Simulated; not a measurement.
# Au, Au65 defect cell: relaxing cell and atoms, single point and relaxing the atoms, part 2 of 2

Aim: for Au, Au65 defect cell, 4 runs in a chain (relaxing cell and atoms, single point and relaxing the atoms).

DFT PBE, scalar-relativistic, plane waves, PAW. Earlier steps stand in the parts before.

## 4. Relaxing the atoms: Au65 defect cell

It takes the final geometry of step 3: 1 atom is set at new places; Au added.

input.yaml

```yaml
crystal:
  lattice:
    - [0.0, 8.316, 8.316]
    - [8.316, 0.0, 8.316]
    - [8.316, 8.316, 0.0]
  atoms:
    - { symbol: Au, position: [-0.075, -0.075, 0.075] }
    - { symbol: Au, position: [0.0, 0.0, 0.25] }
    - { symbol: Au, position: [0.0, 0.0, 0.5] }
    - { symbol: Au, position: [0.0, 0.0, 0.75] }
    - { symbol: Au, position: [0.0, 0.25, 0.0] }
    - { symbol: Au, position: [0.0, 0.25, 0.25] }
    - { symbol: Au, position: [0.0, 0.25, 0.5] }
    - { symbol: Au, position: [0.0, 0.25, 0.75] }
    - { symbol: Au, position: [0.0, 0.5, 0.0] }
    - { symbol: Au, position: [0.0, 0.5, 0.25] }
    - { symbol: Au, position: [0.0, 0.5, 0.5] }
    - { symbol: Au, position: [0.0, 0.5, 0.75] }
    - { symbol: Au, position: [0.0, 0.75, 0.0] }
    - { symbol: Au, position: [0.0, 0.75, 0.25] }
    - { symbol: Au, position: [0.0, 0.75, 0.5] }
    - { symbol: Au, position: [0.0, 0.75, 0.75] }
    - { symbol: Au, position: [0.25, 0.0, 0.0] }
    - { symbol: Au, position: [0.25, 0.0, 0.25] }
    - { symbol: Au, position: [0.25, 0.0, 0.5] }
    - { symbol: Au, position: [0.25, 0.0, 0.75] }
    - { symbol: Au, position: [0.25, 0.25, 0.0] }
    - { symbol: Au, position: [0.25, 0.25, 0.25] }
    - { symbol: Au, position: [0.25, 0.25, 0.5] }
    - { symbol: Au, position: [0.25, 0.25, 0.75] }
    - { symbol: Au, position: [0.25, 0.5, 0.0] }
    - { symbol: Au, position: [0.25, 0.5, 0.25] }
    - { symbol: Au, position: [0.25, 0.5, 0.5] }
    - { symbol: Au, position: [0.25, 0.5, 0.75] }
    - { symbol: Au, position: [0.25, 0.75, 0.0] }
    - { symbol: Au, position: [0.25, 0.75, 0.25] }
    - { symbol: Au, position: [0.25, 0.75, 0.5] }
    - { symbol: Au, position: [0.25, 0.75, 0.75] }
    - { symbol: Au, position: [0.5, 0.0, 0.0] }
    - { symbol: Au, position: [0.5, 0.0, 0.25] }
    - { symbol: Au, position: [0.5, 0.0, 0.5] }
    - { symbol: Au, position: [0.5, 0.0, 0.75] }
    - { symbol: Au, position: [0.5, 0.25, 0.0] }
    - { symbol: Au, position: [0.5, 0.25, 0.25] }
    - { symbol: Au, position: [0.5, 0.25, 0.5] }
    - { symbol: Au, position: [0.5, 0.25, 0.75] }
    - { symbol: Au, position: [0.5, 0.5, 0.0] }
    - { symbol: Au, position: [0.5, 0.5, 0.25] }
    - { symbol: Au, position: [0.5, 0.5, 0.5] }
    - { symbol: Au, position: [0.5, 0.5, 0.75] }
    - { symbol: Au, position: [0.5, 0.75, 0.0] }
    - { symbol: Au, position: [0.5, 0.75, 0.25] }
    - { symbol: Au, position: [0.5, 0.75, 0.5] }
    - { symbol: Au, position: [0.5, 0.75, 0.75] }
    - { symbol: Au, position: [0.75, 0.0, 0.0] }
    - { symbol: Au, position: [0.75, 0.0, 0.25] }
    - { symbol: Au, position: [0.75, 0.0, 0.5] }
    - { symbol: Au, position: [0.75, 0.0, 0.75] }
    - { symbol: Au, position: [0.75, 0.25, 0.0] }
    - { symbol: Au, position: [0.75, 0.25, 0.25] }
    - { symbol: Au, position: [0.75, 0.25, 0.5] }
    - { symbol: Au, position: [0.75, 0.25, 0.75] }
    - { symbol: Au, position: [0.75, 0.5, 0.0] }
    - { symbol: Au, position: [0.75, 0.5, 0.25] }
    - { symbol: Au, position: [0.75, 0.5, 0.5] }
    - { symbol: Au, position: [0.75, 0.5, 0.75] }
    - { symbol: Au, position: [0.75, 0.75, 0.0] }
    - { symbol: Au, position: [0.75, 0.75, 0.25] }
    - { symbol: Au, position: [0.75, 0.75, 0.5] }
    - { symbol: Au, position: [0.75, 0.75, 0.75] }
    - { symbol: Au, position: [0.075, 0.075, -0.075] }
scf:
  occupations: { method: methfessel_paxton, width: 0.1 }
output:
  forces: true
  stress: false
  eigenvalues: true
hamiltonian:
  xc: pbe
kpoints:
  mp_grid: { grid: [4, 4, 4] }
relax:
  f_tol: 0.02
  adjacent_minimum: "off"
  escape_saddle: false
```

Command:

```sh
$ dft run input.yaml --threads 8 --pin off --max-ram 24576MiB --backend cpu --events-out ev --progress --plain --runs-dir out
```

The log of the run:

```text
Warning: RAYON_NUM_THREADS=8 ignored (pool sized by the plan → 8); use --threads N
Engine: dft, x86_64-unknown-linux-gnu
Pseudopotentials: kind: paw
Pseudopotential: Au, paw, valence charge 19, recommended cutoff 420 eV (normal), Au.paw
Functional definition: PBE
  parameter kappa = 0.804
  parameter beta = 0.06672455060314922
  exchange = pbe_x(kappa = kappa, mu = beta*pi^2/3)
  correlation = pbe_c(beta = beta)
Crystal: 65 atoms, lattice volume = 1150.200 Å³
Basis set: ecut = 420 eV, 22419 PW (Γ), exchange–correlation on 160×160×160 points (8 copies of the dense FFT grid, shifted against one another)
Bands: 741, of which v1, the nominal top of the filled ones, is band 618 counted from 1 (617 counted from 0)
Symmetry: 16 space group operations
Space group: I4/mmm (ITA 139), of the structure as read, at distance tolerance 1.0e-4 Å
k-points: 13 of 64
Non-local potential: Au, projectors of the file, l = 0: 3, l = 1: 2, l = 2: 2, l = 3: 1
PAW form: soft (Blöchl's): semilocal exchange-correlation on the pseudo side does not see the compensation charge
PAW one-centre angular grid: Au, 590 points (default); XC on 64 Gauss nodes
Initial density: superposition of atomic densities (neutral atoms: chi_scale 0, normalization atom), corrected by the library's trained network
Initial wavefunctions: pseudopotential atomic-orbital guess
Functional: x = pbe(κ = 0.804, μ = 0.2195149727645171), c = pbe(β = 0.06672455060314922)
SCF iter   1: F=—  HF=-854691.973242 eV  |F-HF|=—  |Δ(HF+E_count)|=         —  Δρ=2.75e-3  dr2=1.66e-1  ethr=1.77e-3  ⟨swp⟩=5.4  Hψ=32074  notcnv=0  defer=645
preconditioner: auto → Kerker (q_TF=auto, 2.761 Å⁻¹)  [metal: Δε(μ)=0.034 eV  Ē_g=10.174 eV  σ=0.100 eV  W_gap=0.28  n_scr=410 (ndim 8)  ℏωp=29.3 eV  f_vac=0.000  D(μ)=19.31/eV (n_scr^D=112)]
SCF iter   2: F=—  HF=-854691.998391 eV  |F-HF|=—  |Δ(HF+E_count)|=   2.51e-2  S|Δr|=    0.00e0  Δρ=1.36e-3  dr2=5.27e-2  ethr=1.34e-5  ⟨swp⟩=2.2  Hψ=14258  notcnv=0  defer=906
SCF iter   3: F=—  HF=-854691.996884 eV  |F-HF|=—  |Δ(HF+E_count)|=   1.51e-3  S|Δr|=    0.00e0  Δρ=3.90e-4  dr2=9.67e-3  ethr=4.27e-6  ⟨swp⟩=2.0  Hψ=12835  notcnv=0  defer=906
SCF iter   4: F=—  HF=-854691.997906 eV  |F-HF|=—  |Δ(HF+E_count)|=   1.02e-3  S|Δr|=    0.00e0  Δρ=1.57e-4  dr2=9.16e-4  ethr=7.83e-7  ⟨swp⟩=2.2  Hψ=13619  notcnv=0  defer=906
SCF iter   5: F=—  HF=-854691.997802 eV  |F-HF|=—  |Δ(HF+E_count)|=   1.03e-4  S|Δr|=    0.00e0  Δρ=5.31e-5  dr2=7.86e-5  ethr=7.42e-8  ⟨swp⟩=2.0  Hψ=12817  notcnv=0  defer=906
SCF iter   6: F=—  HF=-854691.997797 eV  |F-HF|=—  |Δ(HF+E_count)|=   5.81e-6  S|Δr|=    0.00e0  Δρ=1.92e-5  dr2=1.06e-5  ethr=6.36e-9  ⟨swp⟩=2.0  Hψ=12684  notcnv=0  defer=906
SCF iter   7: F=-854691.997794 eV  HF=-854691.997796 eV  |F-HF|=1.08e-6  |Δ(HF+E_count)|=   1.08e-6  S|Δr|=    0.00e0  Δρ=6.60e-6  dr2=1.43e-6  ethr=8.10e-10  ⟨swp⟩=10.8  Hψ=48147  notcnv=0
SCF 1 converged in 7 iterations: F = -854691.997794 eV  dr2 = 1.43e-6
relax step   1: F+E_penalty+E_count = -854691.99779442 eV  Δ(F+E_penalty+E_count) = +0.000e0 eV  max|allowed force component| = 1.111e1 eV/Å  Δτ_max = 0.0000 Å  (7 SCF iters, dr2 threshold 1.00e-5 eV, accepted)
[... 11 lines left out ...]
relax step   2: F+E_penalty+E_count = -854700.87860401 eV  Δ(F+E_penalty+E_count) = -8.881e0 eV  max|allowed force component| = 3.829e0 eV/Å  Δτ_max = 0.1948 Å  (6 SCF iters, dr2 threshold 1.00e-4 eV, accepted)
[... 16 lines left out ...]
relax step   4: F+E_penalty+E_count = -854702.60323759 eV  Δ(F+E_penalty+E_count) = -1.878e-2 eV  max|allowed force component| = 4.022e-2 eV/Å  Δτ_max = 0.0439 Å  (5 SCF iters, dr2 threshold 6.33e-6 eV, accepted)
[... 8 lines left out ...]
relax step   5: F+E_penalty+E_count = -854702.60632918 eV  Δ(F+E_penalty+E_count) = -3.092e-3 eV  max|allowed force component| = 1.223e-2 eV/Å  Δτ_max = 0.0207 Å  (6 SCF iters, accepted)
SCF converged after 6 iterations
Stability not checked: this state was not tested for a lower state beside it, because cold or Methfessel-Paxton smearing, or corrected tetrahedra, fill the levels in a way that the test cannot read (fill_not_monotonic; see scf.lower_state_search)
Free energy (F): -854702.606329 eV
Harris-Foulkes:  -854702.606329 eV  (|F-HF|=3.18e-8)
Internal energy: -854702.594747 eV  (E = F + TS)
E sigma→0 (E₀):  -854702.603434 eV
Entropy (-TS):   -0.011582 eV (-0.178 meV/atom)
Fermi energy:    19.549805 eV
--- Per-component energies (eV) ---
  E_band       = -14521.239669
  E_kinetic    = 39310.442550
  E_local      = -115182.748691  (includes V_loc(G=0)·N_el)
  E_nonlocal   = 4830.479368
  E_hartree    = 48955.241394
  E_xc         = -14816.173562
  E_vxc        = -17884.245435  (∫ρ·V_xc dr)
  E_paw        = -630940.196979  (= ΣΔE_a)
  E_vpaw       = -23505.743587  (= ΣTr[D̂ρ^β])
  E_aug_tail   = 0.091489  (compensation charges beyond the density's cutoff)
  E_ewald      = -186859.730317
  E_smearing   = -0.011582  (= −TS)
  E_closure    = -0.000000  (closes the sum)
  Σ components = -854702.606329   (vs F -854702.606329, Δ=0.00e0)
--- Forces (eV/Å), atoms counted from 1 ---
  atom   1  Au     0.00000000     0.00000000    -0.01222730
  atom   2  Au     0.00012939     0.00012939     0.00000000
  atom   3  Au     0.00000000     0.00000000     0.00000000
  atom   4  Au    -0.00012939    -0.00012939     0.00000000
  atom   5  Au    -0.00117461    -0.00000000    -0.00258183
  atom   6  Au    -0.00126944    -0.00096982    -0.00000190
  atom   7  Au     0.00096982     0.00126944    -0.00000190
  atom   8  Au     0.00000000     0.00117461    -0.00258183
  atom   9  Au     0.00000000     0.00000000     0.00000000
  atom  10  Au     0.00021862    -0.00021862    -0.00015204
  atom  11  Au     0.00000000     0.00000000     0.00000000
  atom  12  Au    -0.00021862     0.00021862     0.00015204
  atom  13  Au     0.00117461     0.00000000     0.00258183
  atom  14  Au    -0.00000000    -0.00117461     0.00258183
  atom  15  Au    -0.00096982    -0.00126944     0.00000190
  atom  16  Au     0.00126944     0.00096982     0.00000190
  atom  17  Au     0.00000000    -0.00117461    -0.00258183
  atom  18  Au    -0.00096982    -0.00126944    -0.00000190
  atom  19  Au     0.00126944     0.00096982    -0.00000190
  atom  20  Au     0.00117461     0.00000000    -0.00258183
  atom  21  Au    -0.00021862    -0.00021862     0.00015204
  atom  22  Au     0.00000000     0.00000000     0.00000000
  atom  23  Au     0.00021862     0.00021862     0.00015204
  atom  24  Au     0.00000000     0.00000000    -0.00152911
  atom  25  Au     0.00126944    -0.00096982     0.00000190
  atom  26  Au     0.00096982    -0.00126944     0.00000190
  atom  27  Au     0.00000000    -0.00055649    -0.00051169
  atom  28  Au     0.00055649     0.00000000    -0.00051169
  atom  29  Au    -0.00012939     0.00012939    -0.00000000
  atom  30  Au     0.00000000    -0.00045161    -0.00000000
  atom  31  Au     0.00088780    -0.00088780     0.00000000
  atom  32  Au     0.00045161     0.00000000    -0.00000000
  atom  33  Au     0.00000000     0.00000000    -0.00000000
  atom  34  Au    -0.00021862     0.00021862    -0.00015204
  atom  35  Au     0.00000000     0.00000000     0.00000000
  atom  36  Au     0.00021862    -0.00021862     0.00015204
  atom  37  Au    -0.00096982     0.00126944     0.00000190
  atom  38  Au    -0.00126944     0.00096982     0.00000190
  atom  39  Au    -0.00055649     0.00000000    -0.00051169
  atom  40  Au    -0.00000000     0.00055649    -0.00051169
  atom  41  Au     0.00000000    -0.00000000    -0.00000000
  atom  42  Au    -0.00088780    -0.00088780     0.00000000
  atom  43  Au     0.00000000     0.00000000     0.00000000
  atom  44  Au     0.00088780     0.00088780    -0.00000000
  atom  45  Au     0.00096982    -0.00126944    -0.00000190
  atom  46  Au     0.00000000    -0.00055649     0.00051169
  atom  47  Au     0.00055649     0.00000000     0.00051169
  atom  48  Au     0.00126944    -0.00096982    -0.00000190
  atom  49  Au     0.00000000     0.00117461     0.00258183
  atom  50  Au    -0.00117461    -0.00000000     0.00258183
  atom  51  Au    -0.00126944    -0.00096982     0.00000190
  atom  52  Au     0.00096982     0.00126944     0.00000190
  atom  53  Au     0.00012939    -0.00012939    -0.00000000
  atom  54  Au    -0.00045161     0.00000000    -0.00000000
  atom  55  Au    -0.00088780     0.00088780    -0.00000000
  atom  56  Au     0.00000000     0.00045161     0.00000000
  atom  57  Au    -0.00126944     0.00096982    -0.00000190
  atom  58  Au    -0.00055649     0.00000000     0.00051169
  atom  59  Au     0.00000000     0.00055649     0.00051169
  atom  60  Au    -0.00096982     0.00126944    -0.00000190
  atom  61  Au     0.00021862     0.00021862    -0.00015204
  atom  62  Au     0.00000000    -0.00000000     0.00152911
  atom  63  Au    -0.00021862    -0.00021862    -0.00015204
  atom  64  Au    -0.00000000    -0.00000000     0.00000000
  atom  65  Au     0.00000000     0.00000000     0.01222730
  max |Σ_I F_I| component: 1.04e-17 eV/Å
--- Band table (eV; the first three rows and the last of 13) ---
[... 4 lines left out ...]
--- Relaxed structure (5 steps of the walk, 5 accepted, 0 SCFs on fresh bases) ---
  F+E_penalty+E_count = -854702.60632918 eV   max|allowed force component| = 1.223e-2 eV/Å
  atoms:
    - { symbol: Au, position: [-0.07506775228021571, -0.07506775228021571, 0.07506775228021571] }
    - { symbol: Au, position: [1.1733789745514115e-19, 1.1733789745514115e-19, 0.24383423242838942] }
    - { symbol: Au, position: [1.1733789745514115e-19, 1.1733789745514115e-19, 0.49999999999999994] }
    - { symbol: Au, position: [1.1733789745514115e-19, 1.1733789745514115e-19, 0.7561657675716104] }
    - { symbol: Au, position: [-0.019726609218902735, 0.2739280147893811, 0.019726609218902735] }
    - { symbol: Au, position: [-0.0004976153791752258, 0.24859780938210915, 0.2572870813455277] }
    - { symbol: Au, position: [-0.0004976153791752258, 0.24859780938210915, 0.49461272465153827] }
    - { symbol: Au, position: [-0.019726609218902763, 0.2739280147893811, 0.7260719852106187] }
    - { symbol: Au, position: [0.0, 0.49999999999999994, 0.0] }
    - { symbol: Au, position: [0.0014330741026543636, 0.5023359100544159, 0.24811550792146486] }
    - { symbol: Au, position: [0.0, 0.49999999999999994, 0.4999999999999999] }
    - { symbol: Au, position: [-0.0014330741026543081, 0.4976640899455839, 0.751884492078535] }
    - { symbol: Au, position: [0.019726609218902846, 0.7260719852106188, -0.019726609218902846] }
    - { symbol: Au, position: [0.019726609218902846, 0.7260719852106188, 0.27392801478938106] }
    - { symbol: Au, position: [0.0004976153791752536, 0.7514021906178907, 0.5053872753484616] }
    - { symbol: Au, position: [0.0004976153791753091, 0.7514021906178907, 0.7427129186544723] }
    - { symbol: Au, position: [0.2739280147893811, -0.019726609218902735, 0.019726609218902735] }
    - { symbol: Au, position: [0.24859780938210915, -0.0004976153791752258, 0.2572870813455277] }
    - { symbol: Au, position: [0.24859780938210915, -0.0004976153791752258, 0.49461272465153827] }
    - { symbol: Au, position: [0.2739280147893811, -0.019726609218902763, 0.7260719852106187] }
    - { symbol: Au, position: [0.2481155079214648, 0.2481155079214648, 0.0014330741026543636] }
    - { symbol: Au, position: [0.24999999999999997, 0.24999999999999997, 0.24999999999999997] }
    - { symbol: Au, position: [0.2481155079214648, 0.2481155079214648, 0.502335910054416] }
    - { symbol: Au, position: [0.2451561191281101, 0.2451561191281101, 0.7548438808718898] }
    - { symbol: Au, position: [0.2572870813455277, 0.49461272465153827, -0.000497615379175198] }
    - { symbol: Au, position: [0.2572870813455277, 0.49461272465153827, 0.24859780938210924] }
    - { symbol: Au, position: [0.24882948837627078, 0.495740833269328, 0.5042591667306718] }
    - { symbol: Au, position: [0.24882948837627067, 0.4957408332693281, 0.7511705116237292] }
    - { symbol: Au, position: [0.24383423242838947, 0.7561657675716105, -5.551115123125783e-17] }
    - { symbol: Au, position: [0.2576347905325775, 0.7423652094674225, 0.2576347905325775] }
    - { symbol: Au, position: [0.2541692403933632, 0.7458307596066367, 0.5] }
    - { symbol: Au, position: [0.25763479053257754, 0.7423652094674223, 0.7423652094674222] }
    - { symbol: Au, position: [0.49999999999999994, 0.0, 0.0] }
    - { symbol: Au, position: [0.5023359100544159, 0.0014330741026543636, 0.24811550792146486] }
    - { symbol: Au, position: [0.49999999999999994, 0.0, 0.4999999999999999] }
    - { symbol: Au, position: [0.4976640899455839, -0.0014330741026543081, 0.751884492078535] }
    - { symbol: Au, position: [0.49461272465153827, 0.2572870813455277, -0.000497615379175198] }
    - { symbol: Au, position: [0.49461272465153827, 0.2572870813455277, 0.24859780938210924] }
    - { symbol: Au, position: [0.495740833269328, 0.24882948837627078, 0.5042591667306718] }
    - { symbol: Au, position: [0.4957408332693281, 0.24882948837627067, 0.7511705116237292] }
    - { symbol: Au, position: [0.49999999999999994, 0.49999999999999994, 0.0] }
    - { symbol: Au, position: [0.49999999999999994, 0.49999999999999994, 0.25416924039336325] }
    - { symbol: Au, position: [0.49999999999999994, 0.49999999999999994, 0.49999999999999994] }
    - { symbol: Au, position: [0.49999999999999994, 0.49999999999999994, 0.7458307596066367] }
    - { symbol: Au, position: [0.5053872753484616, 0.7427129186544721, 0.0004976153791753646] }
    - { symbol: Au, position: [0.5042591667306717, 0.7511705116237288, 0.24882948837627095] }
    - { symbol: Au, position: [0.5042591667306715, 0.751170511623729, 0.4957408332693283] }
    - { symbol: Au, position: [0.5053872753484616, 0.7427129186544721, 0.7514021906178907] }
    - { symbol: Au, position: [0.7260719852106188, 0.019726609218902846, -0.019726609218902846] }
    - { symbol: Au, position: [0.7260719852106188, 0.019726609218902846, 0.27392801478938106] }
    - { symbol: Au, position: [0.7514021906178907, 0.0004976153791752536, 0.5053872753484616] }
    - { symbol: Au, position: [0.7514021906178907, 0.0004976153791753091, 0.7427129186544723] }
    - { symbol: Au, position: [0.7561657675716105, 0.24383423242838947, -5.551115123125783e-17] }
    - { symbol: Au, position: [0.7423652094674225, 0.2576347905325775, 0.2576347905325775] }
    - { symbol: Au, position: [0.7458307596066367, 0.2541692403933632, 0.5] }
    - { symbol: Au, position: [0.7423652094674223, 0.25763479053257754, 0.7423652094674222] }
    - { symbol: Au, position: [0.7427129186544721, 0.5053872753484616, 0.0004976153791753646] }
    - { symbol: Au, position: [0.7511705116237288, 0.5042591667306717, 0.24882948837627095] }
    - { symbol: Au, position: [0.751170511623729, 0.5042591667306715, 0.4957408332693283] }
    - { symbol: Au, position: [0.7427129186544721, 0.5053872753484616, 0.7514021906178907] }
    - { symbol: Au, position: [0.7518844920785351, 0.7518844920785351, -0.0014330741026543636] }
    - { symbol: Au, position: [0.7548438808718897, 0.7548438808718897, 0.2451561191281102] }
    - { symbol: Au, position: [0.7518844920785351, 0.7518844920785351, 0.49766408994558387] }
    - { symbol: Au, position: [0.7499999999999999, 0.7499999999999999, 0.7499999999999999] }
    - { symbol: Au, position: [0.07506775228021573, 0.07506775228021573, -0.07506775228021573] }
```

It took 14 min on 8 threads of Intel Xeon Platinum 8488C (Sapphire Rapids), shared host; peak memory 16 GiB.

Relaxation path:

```
step  E - E(step 1) (eV/cell)  largest force component (eV/Å)
   1                   0.0000                         11.1110
   2                  -8.8808                          3.8288
   3                 -10.5867                          0.3183
   4                 -10.6054                          0.0402
   5                 -10.6085                          0.0122
```

Step 1 is the start.

## 5. Relaxing the atoms

It takes the final geometry of step 3: Au added.

input.yaml: that of step 4 with these lines changed.

```diff
@@ -6,3 +6,3 @@
   atoms:
-    - { symbol: Au, position: [-0.075, -0.075, 0.075] }
+    - { symbol: Au, position: [0.0, 0.0, 0.0] }
     - { symbol: Au, position: [0.0, 0.0, 0.25] }
@@ -70,3 +70,3 @@
     - { symbol: Au, position: [0.75, 0.75, 0.75] }
-    - { symbol: Au, position: [0.075, 0.075, -0.075] }
+    - { symbol: Au, position: [-0.125, 0.125, 0.125] }
 scf:
```

Command:

```sh
$ dft run input.yaml --threads 8 --pin off --max-ram 24576MiB --backend cpu --events-out ev --progress --plain --runs-dir out
```

The log of the run, cut to the lines that bear on the results:

```text
Warning: RAYON_NUM_THREADS=8 ignored (pool sized by the plan → 8); use --threads N
[...]
[... 3 set-up lines as earlier in the session ...]
[...]
Crystal: 65 atoms, lattice volume = 1150.200 Å³
Basis set: ecut = 420 eV, 22419 PW (Γ), exchange–correlation on 160×160×160 points (8 copies of the dense FFT grid, shifted against one another)
[...]
    - { symbol: Au, position: [0.7515683170967054, 0.5079835973344957, 0.7420164026655041] }
    - { symbol: Au, position: [0.7478772739132376, 0.7521227260867622, -0.0021227260867623388] }
    - { symbol: Au, position: [0.7515683170967054, 0.7420164026655041, 0.24843168290329454] }
    - { symbol: Au, position: [0.7515683170967054, 0.7420164026655041, 0.5079835973344958] }
    - { symbol: Au, position: [0.7478772739132377, 0.7521227260867621, 0.7521227260867621] }
    - { symbol: Au, position: [-0.12499999999999999, 0.12499999999999999, 0.12499999999999999] }
```

Run time: 7.1 min. Hardware: 8 threads of Intel Xeon Platinum 8488C (Sapphire Rapids), shared host; peak memory 16 GiB.

Relaxation path:

```csv
step,energy from step 1 (eV/cell),largest force component (eV/Å)
1,0.0000,19.5734
2,-14.7010,6.9985
3,-18.8733,2.7991
4,-20.0903,0.0224
5,-20.0903,0.0224
6,-20.0929,0.0015
```

Step 1 is the start.

## 6. The runs side by side

The summary covers parts 1 to 2.

| step | system | set | k mesh | energy above the lowest (eV) | gap on the mesh (eV) | time |
| --- | --- | --- | --- | --- | --- | --- |
| 2 | Au | A | 20×20×20 | n/a | 0.00 | 2 s |
| 3 | Au | B | 4×4×4 | n/a | 0.00 | 75 s |
| 4 | Au65 defect cell | C | 4×4×4 | 0.100 | 0.00 | 14 min |
| 5 | Au65 defect cell | C | 4×4×4 | 0.000 | 0.00 | 7.1 min |

Energies compare only among runs of one formula, size, charge, level and basis; each such set counts from its lowest member. The letters name the sets, whose settings differ as the inputs show.

| quantity | value |
| --- | --- |
| relaxed cell, step 2 (conventional) | a = 4.158 Å, b = 4.158 Å, c = 4.158 Å, α = 90.00°, β = 90.00°, γ = 90.00° |

**Reading.** A measured lattice constant a of Au is 4.078 Å (298 K; quoted in “Mechanisms for carbon adsorption on Au(110)-(2*1): A work function analysis”, 2018, arxiv:1805.06931); the calculated 4.158 Å misses it by +2.0 %. That is the cell relaxed with PBE, without thermal expansion or zero-point motion. Spin-orbit coupling is left out for Au.
